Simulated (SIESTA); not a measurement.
# CuO2 (Cmcm) in SIESTA: further runs, part 2 of 2

SIESTA 5.4.2. The steps go on from the part before.

**4. Single point, LDA, 10.23 Å³/atom**

Input file CuO2.fdf:

```
SystemName                      CuO2
SystemLabel                     CuO2
NumberOfSpecies                 2
NumberOfAtoms                   6
%block ChemicalSpeciesLabel
  1  29 Cu
  2   8 O
%endblock ChemicalSpeciesLabel

LatticeConstant                 1.0 Ang
%block LatticeVectors
     1.3935232678    -5.1403228671     0.0000000000
     1.3935232678     5.1403228671     0.0000000000
     0.0000000000     0.0000000000     4.2847218851
%endblock LatticeVectors
AtomicCoordinatesFormat         Fractional
%block AtomicCoordinatesAndAtomicSpecies
     0.1672530000     0.8327470000     0.7500000000  1  Cu
     0.8327470000     0.1672530000     0.2500000000  1  Cu
     0.7889700000     0.2110300000     0.7500000000  2  O
     0.2110300000     0.7889700000     0.2500000000  2  O
     0.5514860000     0.4485140000     0.7500000000  2  O
     0.4485140000     0.5514860000     0.2500000000  2  O
%endblock AtomicCoordinatesAndAtomicSpecies

%block kgrid.MonkhorstPack
    8   0   0  0.0
    0   8   0  0.0
    0   0   4  0.0
%endblock kgrid.MonkhorstPack
XC.Functional                   LDA
XC.Authors                      PW92
PAO.BasisSize                   DZP
PAO.EnergyShift                 0.003 Ry
Mesh.Cutoff                     800 Ry
OccupationFunction              FD
ElectronicTemperature           0.05 eV
MaxSCFIterations                120
SCF.MustConverge                false
SCF.Mixer.Method                Pulay
SCF.Mixer.Weight                0.25
SCF.Mixer.History               8
SCF.DM.Tolerance                5.0e-05
SCF.H.Tolerance                 1.0e-03 eV
WriteForces                     true
Charge.Mulliken                 end
%block PAO.Basis
  Cu 5
  n=3 0 2
    2.379 0.000
  n=4 0 2
    7.181 0.000
  n=3 1 2
    2.662 0.000
  n=4 1 1
    7.181
  n=3 2 2
    4.908 0.000
%endblock PAO.Basis
```

Launch:

```sh
$ siesta < CuO2.fdf > CuO2.out 2>&1
```

Hardware: 1 thread of Arm Neoverse V1, shared host.

The run converged. Its results:

```
Free energy            : -12097.0686 eV
Pressure               : -6.6 GPa
Largest force          : 0.251 eV/Å
Band gap on the k mesh : none (metal or under the smearing width)
```

Caveat: the k mesh is coarse (spacing up to 0.37 Å⁻¹), so the values aren't converged; short orbitals over semicore shells can move pressures by several GPa; the basis of atomic orbitals isn't converged, which shifts pressures, moduli and gaps; the run has no spin polarisation; semilocal functionals often make such compounds metallic where correlation or magnetic order opens a gap, which also shifts bond lengths.

**5. Single point, LDA, 10.44 Å³/atom**

CuO2.fdf: that of step 4 with these lines changed.

```diff
@@ -11,5 +11,5 @@
 %block LatticeVectors
-     1.3935232678    -5.1403228671     0.0000000000
-     1.3935232678     5.1403228671     0.0000000000
-     0.0000000000     0.0000000000     4.2847218851
+     1.4031340768    -5.1757744899     0.0000000000
+     1.4031340768     5.1757744899     0.0000000000
+     0.0000000000     0.0000000000     4.3142726250
 %endblock LatticeVectors
```

Launch:

```sh
$ siesta CuO2.fdf > CuO2.out 2>&1
```

Hardware: 1 thread of Arm Neoverse V1, shared host.

It converged, with:

```
Free energy            : -12097.0026 eV
Pressure               : -9.9 GPa
Largest force          : 0.212 eV/Å
Band gap on the k mesh : none (metal or under the smearing width)
```

Caveat: the k mesh is coarse (spacing up to 0.36 Å⁻¹), so the values aren't converged; short orbitals over semicore shells can move pressures by several GPa; the basis of atomic orbitals isn't converged, which shifts pressures, moduli and gaps; the run has no spin polarisation; semilocal functionals often make such compounds metallic where correlation or magnetic order opens a gap, which also shifts bond lengths.

**6. Single point, LDA, 10.66 Å³/atom**

CuO2.fdf: that of step 5 with these lines changed.

```diff
@@ -11,5 +11,5 @@
 %block LatticeVectors
-     1.4031340768    -5.1757744899     0.0000000000
-     1.4031340768     5.1757744899     0.0000000000
-     0.0000000000     0.0000000000     4.3142726250
+     1.4126150000    -5.2107470000     0.0000000000
+     1.4126150000     5.2107470000     0.0000000000
+     0.0000000000     0.0000000000     4.3434240000
 %endblock LatticeVectors
```

Potentials or basis: PseudoDojo 0.4 standard (LDA files), DZP (energy shift 0.003 Ry; two zetas on semicore shells).

Launch:

```sh
$ siesta < CuO2.fdf > CuO2.out 2>&1
```

Results (log left out):

```yaml
Free_energy: -12096.9123 eV
Pressure: -12.7 GPa
Largest_force: 0.418 eV/Å
Band_gap_on_the_k_mesh: none (metal or under the smearing width)
```

Caveat: the k mesh is coarse (spacing up to 0.36 Å⁻¹), so the values aren't converged; short orbitals over semicore shells can move pressures by several GPa; the basis of atomic orbitals isn't converged, which shifts pressures, moduli and gaps; the run has no spin polarisation; semilocal functionals often make such compounds metallic where correlation or magnetic order opens a gap, which also shifts bond lengths.

**7. Single point, LDA, 10.87 Å³/atom**

CuO2.fdf: that of step 6 with these lines changed.

```diff
@@ -11,5 +11,5 @@
 %block LatticeVectors
-     1.4126150000    -5.2107470000     0.0000000000
-     1.4126150000     5.2107470000     0.0000000000
-     0.0000000000     0.0000000000     4.3434240000
+     1.4219703389    -5.2452562640     0.0000000000
+     1.4219703389     5.2452562640     0.0000000000
+     0.0000000000     0.0000000000     4.3721892356
 %endblock LatticeVectors
```

Launch:

```sh
$ siesta < CuO2.fdf > CuO2.out 2>&1
```

The run converged. Its results:

```
Free energy            : -12096.8006 eV
Pressure               : -15.2 GPa
Largest force          : 0.605 eV/Å
Band gap on the k mesh : none (metal or under the smearing width)
```

Caveat: short orbitals over semicore shells can move pressures by several GPa; the basis of atomic orbitals isn't converged, which shifts pressures, moduli and gaps; the run has no spin polarisation; semilocal functionals often make such compounds metallic where correlation or magnetic order opens a gap, which also shifts bond lengths.

**8. Single point, LDA, 11.08 Å³/atom**

CuO2.fdf: that of step 7 with these lines changed.

```diff
@@ -11,5 +11,5 @@
 %block LatticeVectors
-     1.4219703389    -5.2452562640     0.0000000000
-     1.4219703389     5.2452562640     0.0000000000
-     0.0000000000     0.0000000000     4.3721892356
+     1.4312041712    -5.2793173240     0.0000000000
+     1.4312041712     5.2793173240     0.0000000000
+     0.0000000000     0.0000000000     4.4005808704
 %endblock LatticeVectors
```

Launch:

```sh
$ siesta CuO2.fdf > CuO2.out 2>&1
```

The run converged. Its results:

- Free energy: -12096.6702 eV
- Pressure: -17.4 GPa
- Largest force: 0.779 eV/Å
- Band gap on the k mesh: none (metal or under the smearing width)

Caveat: short orbitals over semicore shells can move pressures by several GPa; the basis of atomic orbitals isn't converged, which shifts pressures, moduli and gaps; the run has no spin polarisation; semilocal functionals often make such compounds metallic where correlation or magnetic order opens a gap, which also shifts bond lengths.

**9. Single point, LDA, 11.30 Å³/atom**

CuO2.fdf: that of step 8 with these lines changed.

```diff
@@ -11,5 +11,5 @@
 %block LatticeVectors
-     1.4312041712    -5.2793173240     0.0000000000
-     1.4312041712     5.2793173240     0.0000000000
-     0.0000000000     0.0000000000     4.4005808704
+     1.4403203671    -5.3129444556     0.0000000000
+     1.4403203671     5.3129444556     0.0000000000
+     0.0000000000     0.0000000000     4.4286108036
 %endblock LatticeVectors
```

Potentials or basis: PseudoDojo 0.4 standard (LDA files), DZP (energy shift 0.003 Ry; two zetas on semicore shells).

Launch:

```sh
$ siesta CuO2.fdf > CuO2.out 2>&1
```

Hardware: 1 thread of Arm Neoverse V1, shared host.

It converged, with:

* Free energy: -12096.5232 eV
* Pressure: -19.3 GPa
* Largest force: 0.937 eV/Å
* Band gap on the k mesh: none (metal or under the smearing width)

Caveat: short orbitals over semicore shells can move pressures by several GPa; the basis of atomic orbitals isn't converged, which shifts pressures, moduli and gaps; the run has no spin polarisation; semilocal functionals often make such compounds metallic where correlation or magnetic order opens a gap, which also shifts bond lengths.

**10. Equation of state, LDA**

Potentials or basis: PseudoDojo 0.4 standard (LDA files), DZP (energy shift 0.003 Ry; two zetas on semicore shells).

This step only gathers the single runs of the series.

What came out:

* Equilibrium volume: 9.86 Å³/atom (rough: see the caveat)
* Bulk modulus at fixed shape and positions: 197 GPa (rough)

Energy against volume, from the lowest point:
| volume (Å³/atom) | energy (meV/atom) |
| --- | --- |
| 10.018 | 0.00 |
| 10.231 | 6.45 |
| 10.444 | 17.46 |
| 10.657 | 32.51 |
| 10.870 | 51.13 |
| 11.083 | 72.86 |
| 11.296 | 97.35 |

Caveat: the k mesh is coarse (spacing up to 0.36 Å⁻¹), so the values aren't converged; the minimum lies near or beyond the end of the volumes run; short orbitals over semicore shells can move pressures by several GPa; the cell was scaled at fixed shape and fractional positions, which overstates the stiffness of a crystal with free parameters, most of all of layers and chains; the basis of atomic orbitals isn't converged, which shifts pressures, moduli and gaps; the run has no spin polarisation.
